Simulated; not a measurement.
Crystal: ThGe.

```xyz
2
Lattice="0.0000 3.0230 3.0230 3.0230 0.0000 3.0230 3.0230 3.0230 0.0000" Properties=species:S:1:pos:R:3 pbc="T T T"
Th    3.0230    3.0230    3.0230
Ge    0.0000    0.0000    0.0000
```

```yaml
Program: an electronic-structure code
Task: relaxation of cell and atoms
Functional: PBE
Potentials_or_basis: built-in PAW
Cutoff: "420 eV (not typed: the program's choice for these potentials)"
k_mesh: 8 × 8 × 8
Occupations: fermi-dirac, width 0.05 eV
Spin: no spin polarisation
```

At the start: volume 27.63 Å³/atom.

Question: How do energy, volume and symmetry change on relaxing?

Answer: It ends after 4 steps and the volume is 28.15 Å³/atom (+1.9 %); space group Fm-3m (No. 225, to 0.05 Å).

Step by step:
```tsv
step	energy change (eV)	largest force (eV/Å)	volume (Å³)
1	0.0000	0.0000	55.25
2	-0.0054	0.0000	56.36
3	-0.0054	0.0000	56.31
4	-0.0055	0.0000	56.31
```

Final structure:
```
Th Ge
1.0
     0.00000    3.04216    3.04216
     3.04216    0.00000    3.04216
     3.04216    3.04216    0.00000
Th Ge
1 1
Direct
  0.50000 0.50000 0.50000
  0.00000 0.00000 0.00000
```

Caveat: the plane-wave basis is chosen anew once the cell has moved, so the energies of steps on either side of that aren't comparable.

Run time: the PBE cell relaxation behind this (2 atoms in its input) took 6.1 s of wall time on 2 threads of Arm Neoverse V1, with a peak memory of 0.36 GiB. Launch command: `dft run input.yaml --threads 2 --pin off --max-ram 5632MiB --backend cpu --events-out ev --progress --plain --runs-dir out`. The host was shared with other jobs. The program was a development build.
